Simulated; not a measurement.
**Ca2Sb: one candidate structure**

Aim: relax Ca2Sb from this start, structure listed in a database for this formula (I4/mmm, No. 139), and see where it ends.

Method: DFT PBE, scalar-relativistic, plane waves, PAW.

**1. The structure to begin with**

Symmetry: I4/mmm, No. 139, tetragonal system. Conventional cell: a = 4.757 Å, b = 4.757 Å, c = 16.786 Å, α = 90.00°, β = 90.00°, γ = 90.00°. Around Ca (site symmetry 4mm) lie 5 Sb at 3.17 to 3.43 Å. Around Ca (site symmetry mmm) lie 4 Sb at 3.29 Å and 4 Ca at 3.36 Å. Around Sb (site symmetry 4mm) lie 9 Ca at 3.17 to 3.43 Å.

Coordinates:

```xyz
6
Lattice="-2.3783 2.3783 8.3932 2.3783 -2.3783 8.3932 2.3783 2.3783 -8.3932" Properties=species:S:1:pos:R:3 pbc="T T T"
Ca    0.0000    0.0000    2.9457
Ca    2.3783    0.0000    0.0000
Ca    0.0000    0.0000   13.8407
Ca    0.0000    2.3783    0.0000
Sb    0.0000    0.0000    6.1204
Sb    0.0000    0.0000   10.6660
```

**2. A first look at the start**

Input file input.yaml:

```yaml
crystal:
  lattice:
    - [-2.3783233477, 2.3783233477, 8.3931994716]
    - [2.3783233477, -2.3783233477, 8.3931994716]
    - [2.3783233477, 2.3783233477, -8.3931994716]
  atoms:
    - { symbol: Ca, position: [0.17547997, 0.17547997, 0.0] }
    - { symbol: Ca, position: [0.0, 0.5, 0.5] }
    - { symbol: Ca, position: [0.82452003, 0.82452003, 0.0] }
    - { symbol: Ca, position: [0.5, 0.0, 0.5] }
    - { symbol: Sb, position: [0.36460393, 0.36460393, 0.0] }
    - { symbol: Sb, position: [0.63539607, 0.63539607, 0.0] }
basis:
  ecutwfc: 420
kpoints:
  mp_grid: { grid: [6, 6, 6] }
hamiltonian:
  xc: pbe
scf:
  occupations: { method: gaussian, width: 0.1 }
  lower_state_search: "off"
output:
  forces: true
  stress: true
  eigenvalues: true
```

The run is started by

```
$ dft run input.yaml --threads 1 --pin off --max-ram 2560MiB --backend cpu --events-out ev --progress --plain --runs-dir out
```

The program printed (excerpt; [...] marks lines left out):

```text
[...]
SCF converged after 7 iterations
Free energy (F): -20241.777830 eV
[...]
E sigma→0 (E₀):  -20241.775005 eV
Entropy (-TS):   -0.005650 eV (-0.942 meV/atom)
Fermi energy:    7.772208 eV
[...]
--- Forces (eV/Å), atoms counted from 1 ---
  atom   1  Ca     0.00000000     0.00000000    -0.00810604
  atom   2  Ca     0.00000000     0.00000000     0.00000000
  atom   3  Ca     0.00000000     0.00000000     0.00810604
  atom   4  Ca     0.00000000     0.00000000     0.00000000
  atom   5  Sb     0.00000000     0.00000000    -0.02235666
  atom   6  Sb    -0.00000000     0.00000000     0.02235666
[...]
--- Stress (GPa, compression-positive) ---
        0.323227       0.000000       0.000000
        0.000000       0.323227       0.000000
        0.000000      -0.000000      -0.065160
  P = ⅓ Tr σ = 0.1938 GPa (1.938 kbar)
--- Band table (eV; the first three rows and the last of 30) ---
[...]
```

Run time: 18 s. Hardware: 1 thread of AMD EPYC 7R43 (Zen 3), shared host; peak memory 0.54 GiB.

Read-out: pressure 0.2 GPa, largest force 0.02 eV/Å, gap on this mesh none (metal). The gap decides the next run's mesh: 12×12×12 points.

**3. Relaxing cell and atoms**

Edit input.yaml of step 2 so:

```diff
@@ -15,3 +15,3 @@
 kpoints:
-  mp_grid: { grid: [6, 6, 6] }
+  mp_grid: { grid: [12, 12, 12] }
 hamiltonian:
@@ -20,3 +20,2 @@
   occupations: { method: gaussian, width: 0.1 }
-  lower_state_search: "off"
 output:
@@ -25 +24,6 @@
   eigenvalues: true
+relax:
+  adjacent_minimum: "off"
+  f_tol: 0.01
+  max_steps: 80
+  cell: { stress_tol: 0.05 }
```

The run is started by

```
$ dft run input.yaml --threads 1 --pin off --max-ram 2560MiB --backend cpu --events-out ev --progress --plain --runs-dir out
```

The program printed:

```text
Warning: RAYON_NUM_THREADS=1 ignored (pool sized by the plan → 1); use --threads N
basis.fft_grid_basis auto: the FFT boxes are laid along the combinations [[1, 0, 1], [0, 1, 1], [0, 0, 1]] of the cell's own vectors, 4.757, 4.757 and 9.042 Å long. The dense box has 32×32×64 points. Along the cell's own vectors, as sized, it would have 64×64×64, 4.00 times as many. Of the 16 symmetry operations that the crystal satisfies within crystal.symmetry.tolerance (time reversal apart; of a slab, those that keep its plane) the dense box along the cell's own vectors carries 16, and the one as laid loses 12 of those. basis.fft_grid_basis: typed keeps the cell's own vectors: state it where this run's energies or levels are differenced outside the engine with another run's, or held beside a run that keeps those vectors.
Engine: dft, x86_64-unknown-linux-gnu
Pseudopotentials: kind: paw
Pseudopotential: Ca, paw, valence charge 10, recommended cutoff 420 eV (normal), Ca.paw
Pseudopotential: Sb, paw, valence charge 15, recommended cutoff 420 eV (normal), Sb.paw
Functional definition: PBE
  parameter kappa = 0.804
  parameter beta = 0.06672455060314922
  exchange = pbe_x(kappa = kappa, mu = beta*pi^2/3)
  correlation = pbe_c(beta = beta)
Crystal: 6 atoms, lattice volume = 189.902 Å³
Basis set: ecut = 420 eV, 3685 PW (Γ), FFT grids on a1+a3, a2+a3, a3, exchange–correlation on 64×64×128 points (8 copies of the dense FFT grid, shifted against one another)
Bands: 42, of which v1, the nominal top of the filled ones, is band 35 counted from 1 (34 counted from 0)
Symmetry: 16 space group operations
Space group: I4/mmm (ITA 139), of the structure as read, at distance tolerance 5.7e-5 Å
k-points: 163 of 1728
Non-local potential: Ca, projectors of the file, l = 0: 3, l = 1: 2, l = 2: 2
Non-local potential: Sb, projectors of the file, l = 0: 2, l = 1: 2, l = 2: 2, l = 3: 2
PAW form: soft (Blöchl's): semilocal exchange-correlation on the pseudo side does not see the compensation charge
PAW one-centre angular grid: Ca, 110 points (default); XC on 64 Gauss nodes
PAW one-centre angular grid: Sb, 590 points (default); XC on 64 Gauss nodes
Initial density: superposition of atomic densities (neutral atoms: chi_scale 0, normalization atom), corrected by the library's trained network
Initial wavefunctions: pseudopotential atomic-orbital guess
Functional: x = pbe(κ = 0.804, μ = 0.2195149727645171), c = pbe(β = 0.06672455060314922)
SCF iter   1: F=—  HF=-20241.778945 eV  |F-HF|=—  |Δ(HF+E_count)|=         —  Δρ=1.77e-3  dr2=4.30e-2  ethr=1.77e-3  ⟨swp⟩=12.0  Hψ=35484  notcnv=0
preconditioner: auto → Kerker (q_TF=auto, 2.310 Å⁻¹)  [metal: Δε(μ)=0.012 eV  Ē_g=5.173 eV  σ=0.100 eV  W_gap=0.07  n_scr=42 (ndim 8)  ℏωp=11.4 eV  f_vac=0.000  D(μ)=1.44/eV (n_scr^D=2)]
SCF iter   2: F=—  HF=-20241.779928 eV  |F-HF|=—  |Δ(HF+E_count)|=   9.82e-4  Δρ=1.20e-3  dr2=1.89e-2  ethr=6.15e-5  ⟨swp⟩=1.8  Hψ=8454  notcnv=0  defer=6
SCF iter   3: F=—  HF=-20241.777696 eV  |F-HF|=—  |Δ(HF+E_count)|=   2.23e-3  Δρ=3.43e-4  dr2=1.68e-3  ethr=2.70e-5  ⟨swp⟩=2.0  Hψ=7479  notcnv=0  defer=6
SCF iter   4: F=—  HF=-20241.777437 eV  |F-HF|=—  |Δ(HF+E_count)|=   2.59e-4  Δρ=1.68e-4  dr2=1.35e-4  ethr=2.40e-6  ⟨swp⟩=2.0  Hψ=7597  notcnv=0  defer=6
SCF iter   5: F=—  HF=-20241.777441 eV  |F-HF|=—  |Δ(HF+E_count)|=   4.34e-6  Δρ=6.24e-5  dr2=1.36e-5  ethr=1.93e-7  ⟨swp⟩=2.0  Hψ=7664  notcnv=0  defer=6
SCF iter   6: F=—  HF=-20241.777648 eV  |F-HF|=—  |Δ(HF+E_count)|=   2.06e-4  Δρ=1.77e-5  dr2=9.50e-7  ethr=1.94e-8  ⟨swp⟩=2.0  Hψ=11660  notcnv=0  defer=8
SCF iter   7: F=—  HF=-20241.777648 eV  |F-HF|=—  |Δ(HF+E_count)|=   6.67e-7  Δρ=5.50e-6  dr2=1.24e-7  ethr=1.36e-9  ⟨swp⟩=2.0  Hψ=8008  notcnv=0  defer=8
SCF iter   8: F=-20241.777648 eV  HF=-20241.777648 eV  |F-HF|=3.68e-9  |Δ(HF+E_count)|=   5.34e-8  Δρ=1.91e-6  dr2=1.32e-8  ethr=1.43e-10  ⟨swp⟩=12.5  Hψ=29515  notcnv=0
SCF 1 converged in 8 iterations: F = -20241.777648 eV  dr2 = 1.32e-8
relax step   1: F+E_penalty+E_count = -20241.77764835 eV  Δ(F+E_penalty+E_count) = +0.000e0 eV  max|allowed force component| = 2.739e-2 eV/Å  Δτ_max = 0.0000 Å  P = +0.194 GPa  Ω = 189.902 Å³  (8 SCF iters, dr2 threshold 1.00e-7 eV, accepted)
Crystal: 6 atoms, lattice volume = 191.088 Å³
Basis set: ecut = 420 eV, 3683 PW (Γ), FFT grids on a1+a3, a2+a3, a3, exchange–correlation on 64×64×128 points (8 copies of the dense FFT grid, shifted against one another)
Initial density: handed on by an earlier stage of this run
Initial wavefunctions: those handed on with the density
iter 1 solved again at ethr=1.41e-6 eV; its pass at ethr=3.10e-3 eV (dr2=9.90e-4 eV) is discarded
SCF iter   1: F=—  HF=-20241.779388 eV  |F-HF|=—  |Δ(HF+E_count)|=         —  Δρ=5.66e-4  dr2=1.14e-3  ethr=1.41e-6  ⟨swp⟩=3.0  Hψ=38827  notcnv=0
preconditioner: auto → Kerker (q_TF=auto, 2.308 Å⁻¹)  [metal: Δε(μ)=0.027 eV  Ē_g=5.153 eV  σ=0.100 eV  W_gap=0.15  n_scr=42 (ndim 8)  ℏωp=11.4 eV  f_vac=0.000  D(μ)=1.23/eV (n_scr^D=2)]
SCF iter   2: F=—  HF=-20241.779192 eV  |F-HF|=—  |Δ(HF+E_count)|=   1.96e-4  Δρ=3.18e-4  dr2=3.54e-4  ethr=1.41e-6  ⟨swp⟩=2.4  Hψ=11442  notcnv=0
SCF iter   3: F=—  HF=-20241.779132 eV  |F-HF|=—  |Δ(HF+E_count)|=   5.95e-5  Δρ=5.75e-5  dr2=1.05e-5  ethr=5.05e-7  ⟨swp⟩=2.5  Hψ=9887  notcnv=0
SCF iter   4: F=—  HF=-20241.779339 eV  |F-HF|=—  |Δ(HF+E_count)|=   2.06e-4  Δρ=1.89e-5  dr2=1.36e-6  ethr=1.50e-8  ⟨swp⟩=2.5  Hψ=10445  notcnv=0
SCF iter   5: F=-20241.779339 eV  HF=-20241.779339 eV  |F-HF|=1.45e-8  |Δ(HF+E_count)|=   1.86e-7  Δρ=5.13e-6  dr2=1.04e-7  ethr=3.72e-10  ⟨swp⟩=8.2  Hψ=30928  notcnv=0
SCF 2 converged in 5 iterations: F = -20241.779339 eV  dr2 = 1.04e-7
relax step   2: F+E_penalty+E_count = -20241.77933909 eV  Δ(F+E_penalty+E_count) = -1.691e-3 eV  max|allowed force component| = 1.970e-2 eV/Å  Δτ_max = 0.0105 Å  P = -0.004 GPa  Ω = 191.088 Å³  energy of the carried Pulay correction = -1.019e-4 eV  (5 SCF iters, dr2 threshold 2.61e-7 eV, accepted)
Crystal: 6 atoms, lattice volume = 191.115 Å³
Basis set: ecut = 420 eV, 3699 PW (Γ), FFT grids on a1+a3, a2+a3, a3, exchange–correlation on 64×64×128 points (8 copies of the dense FFT grid, shifted against one another)
iter 1 solved again at ethr=4.48e-7 eV; its pass at ethr=3.10e-3 eV (dr2=3.14e-4 eV) is discarded
SCF iter   1: F=—  HF=-20241.779445 eV  |F-HF|=—  |Δ(HF+E_count)|=         —  Δρ=2.56e-4  dr2=4.73e-4  ethr=4.48e-7  ⟨swp⟩=3.3  Hψ=40069  notcnv=0
preconditioner: auto → Kerker (q_TF=auto, 2.308 Å⁻¹)  [metal: Δε(μ)=0.025 eV  Ē_g=5.148 eV  σ=0.100 eV  W_gap=0.14  n_scr=42 (ndim 8)  ℏωp=11.4 eV  f_vac=0.000  D(μ)=1.23/eV (n_scr^D=2)]
SCF iter   2: F=—  HF=-20241.779383 eV  |F-HF|=—  |Δ(HF+E_count)|=   6.23e-5  Δρ=1.46e-4  dr2=1.84e-4  ethr=4.48e-7  ⟨swp⟩=1.0  Hψ=6861  notcnv=0
SCF iter   3: F=—  HF=-20241.779351 eV  |F-HF|=—  |Δ(HF+E_count)|=   3.20e-5  Δρ=2.36e-5  dr2=6.17e-6  ethr=2.63e-7  ⟨swp⟩=2.0  Hψ=8054  notcnv=0
SCF iter   4: F=—  HF=-20241.779551 eV  |F-HF|=—  |Δ(HF+E_count)|=   2.00e-4  Δρ=1.28e-5  dr2=1.04e-6  ethr=8.82e-9  ⟨swp⟩=2.0  Hψ=8224  notcnv=0
SCF iter   5: F=—  HF=-20241.779551 eV  |F-HF|=—  |Δ(HF+E_count)|=   2.23e-7  Δρ=3.87e-6  dr2=5.51e-8  ethr=1.48e-9  ⟨swp⟩=2.9  Hψ=10876  notcnv=0
SCF iter   6: F=-20241.779551 eV  HF=-20241.779551 eV  |F-HF|=1.08e-9  |Δ(HF+E_count)|=  3.60e-10  Δρ=1.37e-6  dr2=5.73e-9  ethr=3.47e-11  ⟨swp⟩=6.6  Hψ=25853  notcnv=0
SCF 3 converged in 6 iterations: F = -20241.779551 eV  dr2 = 5.73e-9
relax step   3: F+E_penalty+E_count = -20241.77955106 eV  Δ(F+E_penalty+E_count) = -2.120e-4 eV  max|allowed force component| = 3.851e-3 eV/Å  Δτ_max = 0.0046 Å  P = +0.007 GPa  Ω = 191.115 Å³  energy of the carried Pulay correction = -1.042e-4 eV  (6 SCF iters, dr2 threshold 2.43e-8 eV, accepted)
Initial wavefunctions: pseudopotential atomic-orbital guess (no wavefunctions were taken with the density)
iter 1 solved again at ethr=1.26e-6 eV; its pass at ethr=3.10e-3 eV (dr2=8.79e-4 eV) is discarded
SCF iter   1: F=—  HF=-20241.779451 eV  |F-HF|=—  |Δ(HF+E_count)|=         —  Δρ=8.02e-6  dr2=2.74e-8  ethr=1.26e-6  ⟨swp⟩=3.1  Hψ=51891  notcnv=0
eigensolver tolerance schedule: the retry pair's looser diagonalisation over-reported the residual by 32142.36 of it (diagonalisation noise at an unbounded share of the residual, at the tolerance the schedule requests for it); recorded, not acted on — ethr = c·dr2/N_el stays at c = 1.0e-1
preconditioner: auto → Kerker (q_TF=auto, 2.308 Å⁻¹)  [metal: Δε(μ)=0.026 eV  Ē_g=5.147 eV  σ=0.100 eV  W_gap=0.15  n_scr=42 (ndim 8)  ℏωp=11.4 eV  f_vac=0.000  D(μ)=1.23/eV (n_scr^D=2)]
SCF iter   2: F=—  HF=-20241.779655 eV  |F-HF|=—  |Δ(HF+E_count)|=   2.05e-4  Δρ=4.08e-6  dr2=7.61e-9  ethr=3.91e-11  ⟨swp⟩=3.9  Hψ=16554  notcnv=0
SCF iter   3: F=—  HF=-20241.779655 eV  |F-HF|=—  |Δ(HF+E_count)|=   3.04e-8  Δρ=1.95e-6  dr2=3.09e-9  ethr=1.09e-11  ⟨swp⟩=2.1  Hψ=7639  notcnv=0
SCF iter   4: F=—  HF=-20241.779655 eV  |F-HF|=—  |Δ(HF+E_count)|=   8.15e-9  Δρ=2.95e-7  dr2=6.88e-10  ethr=4.41e-12  ⟨swp⟩=2.0  Hψ=8203  notcnv=0
SCF iter   5: F=—  HF=-20241.779655 eV  |F-HF|=—  |Δ(HF+E_count)|=  6.55e-11  Δρ=1.47e-7  dr2=1.23e-10  ethr=1.00e-12  ⟨swp⟩=2.0  Hψ=7899  notcnv=0
SCF iter   6: F=-20241.779655 eV  HF=-20241.779655 eV  |F-HF|=3.64e-12  |Δ(HF+E_count)|=    0.00e0  Δρ=3.94e-8  dr2=4.58e-12  ethr=1.00e-12  ⟨swp⟩=7.3  Hψ=24582  notcnv=0
SCF 4 converged in 6 iterations: F = -20241.779655 eV  dr2 = 4.58e-12
relax step   4: F+E_penalty+E_count = -20241.77965534 eV  Δ(F+E_penalty+E_count) = -1.043e-4 eV  max|allowed force component| = 3.826e-3 eV/Å  Δτ_max = 0.0000 Å  P = +0.007 GPa  Ω = 191.115 Å³  stress off target by 7.52e-3 GPa  SCF on the basis re-selected at this cell (its energy is not comparable with the rows above)  (6 SCF iters)
basis re-selected at this cell: Δ(F+E_penalty+E_count) = -1.043e-4 eV, ΔP = -0.000 GPa vs the last step (what re-selecting the basis moved, of the pressure what is left beyond the Pulay correction that the steps carried, after the strain that the cell walked since its last selection, with what the two solves' SCF thresholds leave and, on support functions, any second-order correction that the steps lacked; it is no measure of the basis error at this ecutwfc). This SCF's stress stands 7.52e-3 GPa from its target on what of the cell is left free (relax.cell.stress_tol is 5.00e-2 GPa) and its largest allowed force component is 3.83e-3 eV/Å (relax.f_tol is 1.00e-2 eV/Å): within both
SCF converged after 6 iterations
Free energy (F): -20241.779655 eV
Harris-Foulkes:  -20241.779655 eV  (|F-HF|=3.64e-12)
Internal energy: -20241.773518 eV  (E = F + TS)
E sigma→0 (E₀):  -20241.776587 eV
Entropy (-TS):   -0.006137 eV (-1.023 meV/atom)
Fermi energy:    7.700453 eV
--- Per-component energies (eV) ---
  E_band       = -962.342564
  E_kinetic    = 1526.443421
  E_local      = -6567.789064  (includes V_loc(G=0)·N_el)
  E_nonlocal   = 980.978095
  E_hartree    = 2614.771581
  E_xc         = -826.201727
  E_vxc        = -877.951097  (∫ρ·V_xc dr)
  E_paw        = -12587.531044  (= ΣΔE_a)
  E_vpaw       = -1253.567091  (= ΣTr[D̂ρ^β])
  E_aug_tail   = -0.000028  (compensation charges beyond the density's cutoff)
  E_ewald      = -5382.444753
  E_smearing   = -0.006137  (= −TS)
  E_closure    = -0.000000  (closes the sum)
  Σ components = -20241.779655   (vs F -20241.779655, Δ=0.00e0)
--- Forces (eV/Å), atoms counted from 1 ---
  atom   1  Ca     0.00000000     0.00000000     0.00382647
  atom   2  Ca     0.00000000     0.00000000    -0.00000000
  atom   3  Ca     0.00000000    -0.00000000    -0.00382647
  atom   4  Ca     0.00000000     0.00000000     0.00000000
  atom   5  Sb     0.00000000    -0.00000000    -0.00253825
  atom   6  Sb     0.00000000    -0.00000000     0.00253825
  max |Σ_I F_I| component: 9.54e-18 eV/Å
--- Stress (GPa, compression-positive) ---
        0.006334      -0.000000      -0.000000
       -0.000000       0.006334       0.000000
        0.000000      -0.000000       0.007517
  P = ⅓ Tr σ = 0.0067 GPa (0.067 kbar)
--- Band table (eV; the first three rows and the last of 163) ---
  k-point 0: bands = ["-34.0774", "-34.0739", "-33.6542", "-33.5954", "-20.5047", "-20.5045", "-20.5022", "-20.5021", "-20.5014", "-20.5001", "-20.5001", "-20.5000", "-20.4996", "-20.4996", "-15.0909", "-15.0909", "-15.0751", "-15.0751", "-15.0687", "-15.0608", "-14.8012", "-14.8012", "-14.6884", "-14.6175", "-14.5267", "-14.5267", "-1.6372", "-1.0583", "3.9448", "6.2264", "6.2264", "6.4011", "6.4231", "6.6772", "6.6772", "8.3858", "8.7750", "8.7974", "8.9273", "9.2929", "9.2929", "9.5092"]
  k-point 1: bands = ["-34.0772", "-34.0740", "-33.6522", "-33.5973", "-20.5048", "-20.5046", "-20.5021", "-20.5019", "-20.5013", "-20.5001", "-20.5001", "-20.5000", "-20.4996", "-20.4996", "-15.0919", "-15.0918", "-15.0801", "-15.0752", "-15.0652", "-15.0589", "-14.8048", "-14.7824", "-14.6859", "-14.6197", "-14.5478", "-14.5246", "-1.5872", "-1.0388", "4.0240", "5.9589", "5.9949", "6.0979", "6.3927", "6.4352", "7.0121", "8.5167", "8.8387", "8.9763", "9.0858", "9.2169", "9.3842", "9.7271"]
  k-point 2: bands = ["-34.0768", "-34.0742", "-33.6468", "-33.6027", "-20.5050", "-20.5048", "-20.5021", "-20.5015", "-20.5011", "-20.5000", "-20.5000", "-20.4999", "-20.4998", "-20.4996", "-15.0945", "-15.0929", "-15.0875", "-15.0754", "-15.0622", "-15.0552", "-14.8149", "-14.7306", "-14.6792", "-14.6257", "-14.6044", "-14.5187", "-1.4508", "-0.9912", "4.2486", "5.3983", "5.5906", "5.8221", "5.9635", "6.3278", "7.2767", "8.7223", "8.9330", "9.0146", "9.0662", "9.6884", "9.6984", "10.0542"]
  k-point 162: bands = ["-34.0773", "-34.0740", "-33.6542", "-33.5954", "-20.5046", "-20.5046", "-20.5020", "-20.5015", "-20.5014", "-20.5008", "-20.5006", "-20.5006", "-20.4992", "-20.4992", "-15.0930", "-15.0930", "-15.0772", "-15.0729", "-15.0729", "-15.0508", "-14.8012", "-14.8012", "-14.6899", "-14.6175", "-14.5267", "-14.5267", "-1.4027", "-1.3374", "4.4571", "5.3761", "6.3084", "6.3084", "6.5476", "6.5476", "6.6855", "8.0496", "8.9640", "9.0008", "9.2633", "9.4380", "9.6260", "9.6260"]
--- Relaxed structure (3 steps of the walk, 3 accepted, 1 SCFs on fresh bases) ---
  F+E_penalty+E_count = -20241.77965534 eV   max|allowed force component| = 3.826e-3 eV/Å   (the final SCF, on the basis selected at the relaxed cell)
  cell:  # Å, volume = 191.1148 Å³
    - [-2.389250045656429, 2.389250045656429, 8.369722285956247]
    - [2.389250045656429, -2.389250045656429, 8.369722285956247]
    - [2.389250045656429, 2.389250045656429, -8.369722285956247]
  atoms:
    - { symbol: Ca, position: [0.17512972877255698, 0.17512972877255698, 2.0004900335652372e-36] }
    - { symbol: Ca, position: [2.5835253317977492e-20, 0.5, 0.5] }
    - { symbol: Ca, position: [0.8248702712274429, 0.8248702712274429, 2.6682941797243645e-36] }
    - { symbol: Ca, position: [0.5, 2.5835253317977492e-20, 0.5] }
    - { symbol: Sb, position: [0.36441040617690384, 0.36441040617690384, -3.8673664798679646e-36] }
    - { symbol: Sb, position: [0.6355895938230962, 0.6355895938230962, -4.5476949958949555e-39] }
```

Run time: 6.4 min. Hardware: 1 thread of AMD EPYC 7R43 (Zen 3), shared host; peak memory 1.1 GiB.

Step by step:

| step | E - E(step 1) (eV/cell) | largest force component (eV/Å) | pressure (GPa) | volume (Å³) |
| --- | --- | --- | --- | --- |
| 1 | 0.0000 | 0.0274 | 0.19 | 189.90 |
| 2 | -0.0017 | 0.0197 | 0.00 | 191.09 |
| 3 | -0.0019 | 0.0039 | 0.01 | 191.11 |
| 4 | -0.0020 | 0.0038 | 0.01 | 191.11 |

Step 1 is the start. Step 4 repeats the geometry before it on a plane-wave basis chosen anew for that cell, so its energy need not be comparable with the rows above.

Lengths and angles in the start's conventional setting:

|  | before | after | change |
| --- | --- | --- | --- |
| a (Å) | 4.757 | 4.779 | +0.5 % |
| b (Å) | 4.757 | 4.779 | +0.5 % |
| c (Å) | 16.786 | 16.739 | -0.3 % |
| volume (Å³/atom) | 31.65 | 31.85 | +0.6 % |
| shortest distance (Å) | 3.175 | 3.168 | -0.2 % |
| space group (0.01 Å) | I4/mmm | I4/mmm | same |

The run keeps the 16 symmetry operations of the start, so it could not have lowered the symmetry.

(Part 1 of 2 ends here.)
